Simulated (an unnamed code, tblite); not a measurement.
**C4HCoO4S: which spin state is lowest**

Is the singlet the ground state of C4HCoO4S? Other spin states are computed and compared level by level.

Program: unnamed code, Gaussian basis. Level of theory: as each input shows. These are calculated values, not measurements.

Levels to be run: triplet, relaxed (GFN1-xTB, GFN2-xTB, PBE0-D4/def2-TZVP, PBE-D4/def2-TZVP, r2SCAN-D4/def2-TZVP, B2PLYP/def2-TZVP, HF/6-31G, B3LYP-D4/6-31G); broken-symmetry singlet, at the geometry of the singlet (PBE0-D4/def2-TZVP, PBE-D4/def2-TZVP, r2SCAN-D4/def2-TZVP); the singlet's energies come from earlier runs.

3 further runs of the same task are left out: 1 that didn't finish, 2 set aside as unsound or not needed. Runs told in other sessions of the task aren't counted.

### Step 1. The relaxed structure

The singlet was relaxed beforehand with r2SCAN-D4/def2-SVP.

11 atoms, charge 0, spin multiplicity 1.

Atoms are counted from 1 here; the program's logs count them from 0.

Bond lengths: Co1–S2 2.329 Å, Co1–C4 1.758 Å, Co1–C6 1.808 Å, Co1–C8 1.793 Å, Co1–C10 1.793 Å, S2–H3 1.354 Å, C4–O5 1.146 Å, C6–O7 1.144 Å, C8–O9 1.147 Å, C10–O11 1.147 Å. Angles: S2–Co1–C4 172.1°, S2–Co1–C6 89.4°, S2–Co1–C8 81.8°, S2–Co1–C10 81.8°, C4–Co1–C6 98.4°, C4–Co1–C8 94.9°, C4–Co1–C10 94.9°, C6–Co1–C8 114.4°, C6–Co1–C10 114.4°, C8–Co1–C10 128.0°, Co1–S2–H3 98.1°, Co1–C4–O5 179.8°, Co1–C6–O7 179.6°, Co1–C8–O9 178.7°, Co1–C10–O11 178.7°.

As a file:

```csv
atom,x (Å),y (Å),z (Å)
Co1,0.1155,0.0001,-0.1430
S2,-0.1011,0.0742,2.1744
H3,-1.4518,0.0160,2.2407
C4,0.0382,-0.0675,-1.8982
O5,-0.0154,-0.1121,-3.0419
C6,1.9125,0.0861,0.0398
O7,3.0489,0.1405,0.1636
C8,-0.7181,1.5822,-0.0145
O9,-1.2417,2.5972,0.0920
C10,-0.5767,-1.6352,0.1027
O11,-1.0103,-2.6816,0.2842
```

No spin-orbit coupling is included.

### Step 2. Relaxing the triplet

in.yaml reads:

```yaml
crystal:
  periodic: [false, false, false]
  atoms:
    - {symbol: Co, position_ang: [0.115489, 0.000137, -0.142963]}
    - {symbol: S, position_ang: [-0.101139, 0.074168, 2.174369]}
    - {symbol: H, position_ang: [-1.451821, 0.016031, 2.240699]}
    - {symbol: C, position_ang: [0.038242, -0.067512, -1.898174]}
    - {symbol: O, position_ang: [-0.015441, -0.112063, -3.041884]}
    - {symbol: C, position_ang: [1.912529, 0.086086, 0.039844]}
    - {symbol: O, position_ang: [3.048921, 0.140488, 0.163644]}
    - {symbol: C, position_ang: [-0.718079, 1.582172, -0.014451]}
    - {symbol: O, position_ang: [-1.241732, 2.597222, 0.091974]}
    - {symbol: C, position_ang: [-0.576703, -1.635166, 0.102701]}
    - {symbol: O, position_ang: [-1.010255, -2.681563, 0.284233]}
basis:
  gaussian: {orbitals: def2-SVP}
magnetization: {spin_polarized: true, initial_magnetization: 2}
hamiltonian: {xc: r2scan, dispersion: d4}
scf: {lower_state_search: "off"}
output: {orbitals: {seedname: orbitals}}
relax: {f_tol: 0.02, max_steps: 100}
```

The run is started by

```sh
$ dft run in.yaml --threads 4 --pin off --events-out ev --progress --plain --max-ram 4787MiB
```

Standard output (excerpt; [...] marks lines left out):

```text
Functional definition: r2SCAN
  name "r2SCAN"
  cite "Furness, Kaplan, Ning, Perdew & Sun, J. Phys. Chem. Lett. 11, 8208 (2020) doi:10.1021/acs.jpclett.0c02405"
  cite "Furness, Kaplan, Ning, Perdew & Sun, J. Phys. Chem. Lett. 11, 9248 (2020) doi:10.1021/acs.jpclett.0c03077"
  parent r2scan
[...]
1853 factors; their error is unknown
[...]
mean field -60790.62235181 eV, -2234.0141660652 hartree, gradient 5.4e-6 eV, S^2 2.042853; 0 other end points of the search recorded, 0 dependent functions left out
[...]
reference -60790.62236383 eV, -2234.0141665069 hartree; 51, 49 occupied and 115, 117 virtual orbitals, 1853 factors
relax step   1: F+E_penalty+E_count = -60790.72978037 eV  Δ(F+E_penalty+E_count) = +0.000e0 eV  max|allowed force component| = 2.008e0 eV/Å  Δτ_max = 0.0000 Å  (46 SCF iters, accepted)
[...]
relax step  10: F+E_penalty+E_count = -60791.50988007 eV  Δ(F+E_penalty+E_count) = -3.072e-2 eV  max|allowed force component| = 1.212e0 eV/Å  Δτ_max = 0.0924 Å  (33 SCF iters, accepted)
[...]
relax step  19: F+E_penalty+E_count = -60791.66831289 eV  Δ(F+E_penalty+E_count) = -6.137e-3 eV  max|allowed force component| = 1.708e-1 eV/Å  Δτ_max = 0.0710 Å  (26 SCF iters, accepted)
[...]
relax step  28: F+E_penalty+E_count = -60791.69036317 eV  Δ(F+E_penalty+E_count) = -3.395e-3 eV  max|allowed force component| = 6.283e-2 eV/Å  Δτ_max = 0.0956 Å  (30 SCF iters, accepted)
[...]
relax step  37: F+E_penalty+E_count = -60791.69829890 eV  Δ(F+E_penalty+E_count) = -4.159e-4 eV  max|allowed force component| = 5.411e-2 eV/Å  Δτ_max = 0.0373 Å  (27 SCF iters, accepted)
[...]
relax step  38: F+E_penalty+E_count = -60791.69840612 eV  Δ(F+E_penalty+E_count) = -1.072e-4 eV  max|allowed force component| = 1.936e-2 eV/Å  Δτ_max = 0.0097 Å  (30 SCF iters, accepted)
Total energy: -60791.69842111 eV, -2234.0537108828 hartree
Atom 0 at     0.075697     0.006017    -0.076542 Å, force    -0.007987     0.004468    -0.001139 eV/Å
Atom 1 at     0.755210    -1.090823     1.805114 Å, force     0.006587     0.001330     0.003143 eV/Å
Atom 2 at    -0.347664    -1.745141     2.237963 Å, force    -0.003922    -0.001782    -0.000382 eV/Å
Atom 3 at     0.356711    -0.641168    -1.806766 Å, force    -0.002766     0.000484    -0.007452 eV/Å
Atom 4 at     0.497264    -1.068011    -2.857648 Å, force     0.003686     0.000788     0.003901 eV/Å
Atom 5 at     1.947091     0.850443     0.150273 Å, force     0.019358     0.012997     0.009345 eV/Å
Atom 6 at     2.629548     1.630456     0.629892 Å, force    -0.017510    -0.014372    -0.010184 eV/Å
Atom 7 at    -0.635561     1.684516    -0.346102 Å, force    -0.002100    -0.001645     0.000671 eV/Å
Atom 8 at    -1.168912     2.681984    -0.525434 Å, force     0.004172    -0.003176     0.000757 eV/Å
Atom 9 at    -1.601139    -0.853535     0.217413 Å, force    -0.004926    -0.003493     0.002404 eV/Å
Atom 10 at    -2.508236    -1.454739     0.571828 Å, force     0.005407     0.004401    -0.001063 eV/Å
Dipole moment:    -0.191016     0.082750    -0.270479 e Å
Checks for a lower state left out: stability, starts, cluster_reference, orbital_swaps, neighbouring_geometries, increment
```

Wall time 4.8 min (4 threads of Arm Neoverse V1, shared host).

The steps of the relaxation: (not every step is listed)

```csv
step,energy from step 1 (eV),largest force component (eV/Å)
1,0.0000,2.0081
2,-0.4262,1.5001
3,-0.6631,0.6281
4,-0.6938,0.6066
5,-0.7153,0.4251
6,-0.7311,0.1160
7,-0.7368,0.1848
8,-0.7439,0.3431
9,-0.7494,1.2892
11,-0.8423,0.5203
13,-0.8827,0.5541
15,-0.9101,0.2984
17,-0.9276,0.5036
19,-0.9385,0.1708
21,-0.9398,0.1294
23,-0.9487,0.5777
25,-0.9548,0.0935
27,-0.9562,0.3527
29,-0.9619,0.1911
31,-0.9642,0.0737
33,-0.9668,0.1211
34,-0.9672,0.1370
35,-0.9678,0.0629
36,-0.9681,0.0416
37,-0.9685,0.0541
38,-0.9686,0.0194
```

Close pairs (by a distance rule), those that changed most:

```csv
bond,before (Å),after (Å),change (Å)
Co1–C6,1.808,2.066,+0.257
Co1–C10,1.793,1.907,+0.114
Co1–C4,1.758,1.869,+0.110
Co1–C8,1.793,1.843,+0.050
Co1–S2,2.329,2.282,-0.047
C4–O5,1.146,1.143,-0.003
C10–O11,1.147,1.145,-0.003
C6–O7,1.144,1.142,-0.002
```

### Step 3. Triplet, first pass, PBE0-D4/def2-SVP

start.molden holds the orbitals of an earlier run on this state, given as this run's starting guess.

in.yaml reads:

```yaml
crystal:
  periodic: [false, false, false]
  atoms:
    - {symbol: Co, position_ang: [0.075697, 0.006017, -0.076542]}
    - {symbol: S, position_ang: [0.755210, -1.090823, 1.805114]}
    - {symbol: H, position_ang: [-0.347664, -1.745141, 2.237963]}
    - {symbol: C, position_ang: [0.356711, -0.641168, -1.806766]}
    - {symbol: O, position_ang: [0.497264, -1.068011, -2.857648]}
    - {symbol: C, position_ang: [1.947091, 0.850443, 0.150273]}
    - {symbol: O, position_ang: [2.629548, 1.630456, 0.629892]}
    - {symbol: C, position_ang: [-0.635561, 1.684516, -0.346102]}
    - {symbol: O, position_ang: [-1.168912, 2.681984, -0.525434]}
    - {symbol: C, position_ang: [-1.601139, -0.853535, 0.217413]}
    - {symbol: O, position_ang: [-2.508236, -1.454739, 0.571828]}
basis:
  gaussian: {orbitals: def2-SVP, initial_orbitals: start.molden}
magnetization: {spin_polarized: true, initial_magnetization: 2}
hamiltonian: {xc: pbe0, dispersion: d4}
output: {orbitals: {seedname: orbitals}}
```

The command is unchanged.

Standard output:

```text
Functional definition: PBE0
  name "PBE0"
  cite "Adamo & Barone, J. Chem. Phys. 110, 6158 (1999) doi:10.1063/1.478522"
  cite "Perdew, Burke & Ernzerhof, Phys. Rev. Lett. 77, 3865 (1996) doi:10.1103/PhysRevLett.77.3865"
  parent pbe
  parameter a = 0.25
  parameter kappa = 0.804
  parameter beta = 0.06672455060314922
  exchange = (1 - a)*pbe_x(kappa = kappa, mu = beta*pi^2/3) + a*exact_x
  correlation = pbe_c(beta = beta)
1644 factors; integrals over basis functions are off by at most 7.0e-4 eV
mean field evaluation 1: about -60773.3288 eV, gradient 4.3e0 eV
mean field evaluation 2: about -60773.5227 eV, gradient 3.0e-1 eV
mean field evaluation 4: about -60774.0544 eV, gradient 1.1e-2 eV
mean field evaluation 8: about -60754.4442 eV, gradient 7.7e1 eV
mean field evaluation 16: about -60773.1385 eV, gradient 5.2e0 eV
mean field -60774.05445344 eV, -2233.4053070301 hartree, gradient 7.6e-5 eV, S^2 2.064493; 3 other end points of the search recorded, 0 dependent functions left out
reference -60774.05448617 eV, -2233.4053082331 hartree; 51, 49 occupied and 115, 117 virtual orbitals, 1644 factors
Total energy: -60774.39394046 eV, -2233.4177829482 hartree
```

Run time: 11 s. Hardware: 4 threads of Arm Neoverse V1, shared host; peak memory 0.73 GiB.

HOMO -6.11 eV, LUMO -2.64 eV (over both spins); ⟨S²⟩ 2.064 (pure: 2.00).

### Step 4. Triplet, GFN1-xTB

Tight binding, by tblite at 300 K electronic temperature and without a spin-polarisation term:

```python
tblite.interface.Calculator('GFN1-xTB', numbers, positions, charge=0, uhf=2).singlepoint()
```

Energy -946.7681 eV.

### Step 5. Triplet, GFN2-xTB

Tight binding, by tblite at 300 K electronic temperature and without a spin-polarisation term:

```python
tblite.interface.Calculator('GFN2-xTB', numbers, positions, charge=0, uhf=2).singlepoint()
```

Energy -872.5684 eV.

### Step 6. Triplet, PBE0-D4/def2-TZVP

Changes to in.yaml since step 3:

```diff
@@ -15,5 +15,6 @@
 basis:
-  gaussian: {orbitals: def2-SVP, initial_orbitals: start.molden}
+  gaussian: {orbitals: def2-TZVP, initial_orbitals: start.molden}
 magnetization: {spin_polarized: true, initial_magnetization: 2}
 hamiltonian: {xc: pbe0, dispersion: d4}
+scf: {omitted_lower_state_checks: [starts]}
 output: {orbitals: {seedname: orbitals}}
```

Same command.

Standard output (excerpt; [...] marks lines left out):

```text
Functional definition: PBE0
  name "PBE0"
  cite "Adamo & Barone, J. Chem. Phys. 110, 6158 (1999) doi:10.1063/1.478522"
  cite "Perdew, Burke & Ernzerhof, Phys. Rev. Lett. 77, 3865 (1996) doi:10.1103/PhysRevLett.77.3865"
  parent pbe
[...]
2174 factors; their error is unknown
the host lacks memory for fits, so the integrals are decomposed
2325 factors; integrals over basis functions are off by at most 9.7e-4 eV
[...]
mean field -60797.51519683 eV, -2234.2674734475 hartree, gradient 3.1e-5 eV, S^2 2.068610; 0 other end points of the search recorded, 0 dependent functions left out
reference -60797.51522824 eV, -2234.2674746018 hartree; 51, 49 occupied and 285, 287 virtual orbitals, 2325 factors
Total energy: -60797.85468253 eV, -2234.2799493169 hartree
Checks for a lower state left out: starts
```

Wall time 25 s (4 threads of Arm Neoverse V1, shared host); peak memory 1.7 GiB.

From the report: HOMO -6.33 eV, LUMO -2.82 eV (over both spins); ⟨S²⟩ 2.069 (pure: 2.00).

### Step 7. Triplet, PBE-D4/def2-TZVP

Changes to in.yaml since step 6:

```diff
@@ -17,3 +17,3 @@
 magnetization: {spin_polarized: true, initial_magnetization: 2}
-hamiltonian: {xc: pbe0, dispersion: d4}
+hamiltonian: {xc: pbe, dispersion: d4}
 scf: {omitted_lower_state_checks: [starts]}
```

The command is unchanged.

Standard output:

```text
Functional definition: PBE
  name "PBE"
  cite "Perdew, Burke & Ernzerhof, Phys. Rev. Lett. 77, 3865 (1996) doi:10.1103/PhysRevLett.77.3865"
  parent pbe
  parameter kappa = 0.804
  parameter beta = 0.06672455060314922
  exchange = pbe_x(kappa = kappa, mu = beta*pi^2/3)
  correlation = pbe_c(beta = beta)
these checks for a lower state are left out or cut short: starts
2083 factors; their error is unknown
mean field evaluation 1: about -60798.0158 eV, gradient 1.2e1 eV
mean field evaluation 2: about -60798.5892 eV, gradient 9.6e-1 eV
mean field evaluation 4: about -60798.6089 eV, gradient 2.1e-1 eV
mean field evaluation 8: about -60798.6091 eV, gradient 1.5e-5 eV
mean field -60798.60913485 eV, -2234.3076749283 hartree, gradient 1.5e-5 eV, S^2 2.027634; 0 other end points of the search recorded, 0 dependent functions left out
reference -60798.60917802 eV, -2234.3076765149 hartree; 51, 49 occupied and 285, 287 virtual orbitals, 2083 factors
Total energy: -60798.99952342 eV, -2234.3220214436 hartree
Checks for a lower state left out: starts
```

It took 12 s on 4 threads of Arm Neoverse V1, shared host; peak memory 0.74 GiB.

Report: HOMO -4.81 eV, LUMO -4.47 eV (over both spins); ⟨S²⟩ 2.028 (pure: 2.00).

### Step 8. Triplet, r2SCAN-D4/def2-TZVP

Changes to in.yaml since step 7:

```diff
@@ -17,3 +17,3 @@
 magnetization: {spin_polarized: true, initial_magnetization: 2}
-hamiltonian: {xc: pbe, dispersion: d4}
+hamiltonian: {xc: r2scan, dispersion: d4}
 scf: {omitted_lower_state_checks: [starts]}
```

Same command.

Standard output:

```text
Functional definition: r2SCAN
  name "r2SCAN"
  cite "Furness, Kaplan, Ning, Perdew & Sun, J. Phys. Chem. Lett. 11, 8208 (2020) doi:10.1021/acs.jpclett.0c02405"
  cite "Furness, Kaplan, Ning, Perdew & Sun, J. Phys. Chem. Lett. 11, 9248 (2020) doi:10.1021/acs.jpclett.0c03077"
  parent r2scan
  parameter k0 = 0.174
  parameter k1 = 0.065
  parameter a1 = 4.9479
  exchange = r2scan_x(k0 = k0, k1 = k1, a1 = a1)
  correlation = r2scan_c
these checks for a lower state are left out or cut short: starts
2083 factors; their error is unknown
mean field evaluation 1: about -60815.0304 eV, gradient 6.9e0 eV
mean field evaluation 2: about -60815.2383 eV, gradient 3.8e-1 eV
mean field evaluation 4: about -60815.2322 eV, gradient 2.2e-1 eV
mean field evaluation 8: about -60815.2323 eV, gradient 2.3e-5 eV
mean field -60815.23228061 eV, -2234.9185642673 hartree, gradient 2.3e-5 eV, S^2 2.044869; 0 other end points of the search recorded, 0 dependent functions left out
reference -60815.23229342 eV, -2234.9185647380 hartree; 51, 49 occupied and 285, 287 virtual orbitals, 2083 factors
Total energy: -60815.33634951 eV, -2234.9223887288 hartree
Checks for a lower state left out: starts
```

It took 26 s on 4 threads of Arm Neoverse V1, shared host; peak memory 0.85 GiB.

Report: HOMO -5.25 eV, LUMO -4.06 eV (over both spins); ⟨S²⟩ 2.045 (pure: 2.00).

### Step 9. Triplet, B2PLYP/def2-TZVP

Changes to in.yaml since step 8:

```diff
@@ -17,4 +17,3 @@
 magnetization: {spin_polarized: true, initial_magnetization: 2}
-hamiltonian: {xc: r2scan, dispersion: d4}
+hamiltonian: {xc: {name: B2PLYP}}
 scf: {omitted_lower_state_checks: [starts]}
-output: {orbitals: {seedname: orbitals}}
```

Same command.

Standard output (excerpt; [...] marks lines left out):

```text
Functional definition: B2PLYP
  name "B2PLYP"
  cite "Grimme, J. Chem. Phys. 124, 034108 (2006) doi:10.1063/1.2148954"
  cite "Becke, Phys. Rev. A 38, 3098 (1988) doi:10.1103/PhysRevA.38.3098"
  cite "Lee, Yang & Parr, Phys. Rev. B 37, 785 (1988) doi:10.1103/PhysRevB.37.785"
[...]
2325 factors; integrals over basis functions are off by at most 9.7e-4 eV
[...]
mean field -60782.74569933 eV, -2233.7247044256 hartree, gradient 8.5e-6 eV, S^2 2.101466; 0 other end points of the search recorded, 0 dependent functions left out
18 core orbitals not correlated: weight in the atoms' cores, before any rotation towards them, 1.000 or more for the frozen orbitals, at most 0.000 for the correlated occupied ones
reference -60782.74589383 eV, -2233.7247115734 hartree; 33, 31 occupied and 285, 287 virtual orbitals, 2325 factors
second order -81.74905062 eV of doubles, -0.00000000 eV of singles
Total energy: -60804.81813750 eV, -2234.5358515671 hartree
Checks for a lower state left out: starts
```

Run time: 50 s. Hardware: 4 threads of Arm Neoverse V1, shared host; peak memory 1.7 GiB.

Report: ⟨S²⟩ 2.101 (pure: 2.00).

### Step 10. Triplet, HF/6-31G

Changes to in.yaml since step 9:

```diff
@@ -15,5 +15,6 @@
 basis:
-  gaussian: {orbitals: def2-TZVP, initial_orbitals: start.molden}
+  gaussian: {orbitals: 6-31G}
 magnetization: {spin_polarized: true, initial_magnetization: 2}
-hamiltonian: {xc: {name: B2PLYP}}
+hamiltonian: {xc: hf}
 scf: {omitted_lower_state_checks: [starts]}
+output: {orbitals: {seedname: orbitals}}
```

Launched as before.

Standard output:

```text
Functional definition: HF
  name "HF"
  cite "Fock, Z. Phys. 61, 126 (1930) doi:10.1007/BF01340294"
  parent pbe
  exchange = exact_x
  correlation = 0
these checks for a lower state are left out or cut short: starts
1258 factors; integrals over basis functions are off by at most 2.6e-4 eV
mean field evaluation 1: about -60653.9781 eV, gradient 7.6e1 eV
mean field evaluation 2: about -60654.0392 eV, gradient 7.6e1 eV
mean field evaluation 4: about -60672.1254 eV, gradient 3.3e1 eV
mean field evaluation 8: about -60678.2691 eV, gradient 1.1e0 eV
mean field evaluation 16: about -60678.3693 eV, gradient 4.2e-1 eV
mean field evaluation 32: about -60678.6105 eV, gradient 4.0e-3 eV
mean field -60678.61054109 eV, -2229.8978079456 hartree, gradient 7.6e-6 eV, S^2 2.703996; 0 other end points of the search recorded, 0 dependent functions left out
reference -60678.61054109 eV, -2229.8978079456 hartree; 51, 49 occupied and 65, 67 virtual orbitals, 1258 factors
Total energy: -60678.61054109 eV, -2229.8978079456 hartree
Checks for a lower state left out: starts
```

Wall time 9 s (4 threads of Arm Neoverse V1, shared host).

From the report: HOMO -7.65 eV, LUMO 0.36 eV (over both spins); ⟨S²⟩ 2.704 (pure: 2.00). Doubts: spin contamination.

### Step 11. Triplet, B3LYP-D4/6-31G

Changes to in.yaml since step 10:

```diff
@@ -17,3 +17,3 @@
 magnetization: {spin_polarized: true, initial_magnetization: 2}
-hamiltonian: {xc: hf}
+hamiltonian: {xc: {name: B3LYP}, dispersion: d4}
 scf: {omitted_lower_state_checks: [starts]}
```

The command is unchanged.

Standard output (excerpt; [...] marks lines left out):

```text
Functional definition: B3LYP
  name "B3LYP"
  cite "Stephens, Devlin, Chabalowski & Frisch, J. Phys. Chem. 98, 11623 (1994) doi:10.1021/j100096a001"
  cite "Becke, Phys. Rev. A 38, 3098 (1988) doi:10.1103/PhysRevA.38.3098"
  cite "Lee, Yang & Parr, Phys. Rev. B 37, 785 (1988) doi:10.1103/PhysRevB.37.785"
  cite "Vosko, Wilk & Nusair, Can. J. Phys. 58, 1200 (1980) doi:10.1139/p80-159"
[...]
1258 factors; integrals over basis functions are off by at most 2.6e-4 eV
[...]
mean field -60805.69886413 eV, -2234.5682176739 hartree, gradient 2.6e-5 eV, S^2 2.069818; 0 other end points of the search recorded, 0 dependent functions left out
reference -60805.69915820 eV, -2234.5682284805 hartree; 51, 49 occupied and 65, 67 virtual orbitals, 1258 factors
Total energy: -60806.32580773 eV, -2234.5912574262 hartree
Checks for a lower state left out: starts
```

It took 7 s on 4 threads of Arm Neoverse V1, shared host.

From the report: HOMO -6.07 eV, LUMO -3.15 eV (over both spins); ⟨S²⟩ 2.070 (pure: 2.00).

### Step 12. Fields of the triplet

Orbitals, density, ELF and potential are computed afterwards from the orbital file.

Frontier orbitals at PBE0-D4/def2-TZVP (alpha spin), with the share of their density that lies nearest to each atom:

```csv
orbital,energy (eV),lies on
HOMO,-6.33,"S2 32 %; Co1 28 %; C6, C10 about 12 % each"
LUMO,-1.79,C8 28 %; C6 17 %; Co1 14 %
```

ELF in a plane through or near 3 of the atoms.

Ten even steps from ' ' (0.00) to '@' (1.00):
```
                                                        
                            ......                      
                        ..==**##**==::                  
          ..::--::      ..**%%%%%%**--..                
        ::++####**--    ..##%%@@%%##++++++--..          
      ..++%%@@##%%**--  ..##%%::--++%%@@@@@@##          
      ..++%%%%%%**##++--..**%%::::**@@@@@@@@**          
        --**######--==##::::++####++++##++::            
        ..--==++++++%%**..::::::--::..                  
            ..--++####..==**##--::==--::::::::..        
                ......::**++++::**%%++****##**==..      
                  ..::::::----..####==**######++::      
                    ..::::::::::##%%******####==..      
                      ..::::....--==--::--==--::        
                        ....      ....  ......          
                                                        
                                                        
                                                        
                                                        
                                                        
```
The map spans 10.8 Å across and 9.4 Å up, centred on the molecule. Atoms in the plane (x, y in Å): Co1 (-0.1, 0.0), H3 (2.2, 1.8), O7 (-2.6, 1.8).

The spin density lies nearest to Co1 68 %; S2 9 %; C6 7 %.

### Step 13. Triplet less singlet

The singlet's energies are those of its earlier runs, whose logs aren't repeated here.

```csv
level,triplet less singlet (kcal/mol),time
GFN1-xTB,+48.3,-
GFN2-xTB,+44.3,-
HF/6-31G†,-62.2,11 s
PBE-D4/def2-TZVP,+30.0,18 s
r2SCAN-D4/def2-TZVP,+23.3,39 s
B3LYP-D4/6-31G,+16.2,10 s
PBE0-D4/def2-TZVP,+14.9,47 s
B2PLYP/def2-TZVP,+46.6,74 s
```

Times add the two runs. † marks a level with a doubtful state (flagged, unstable, out of aufbau order, or strongly spin-contaminated); such levels are left out of the summary. Tight binding without a spin term can't rank spin states.

(Part 1 of 2 ends here.)
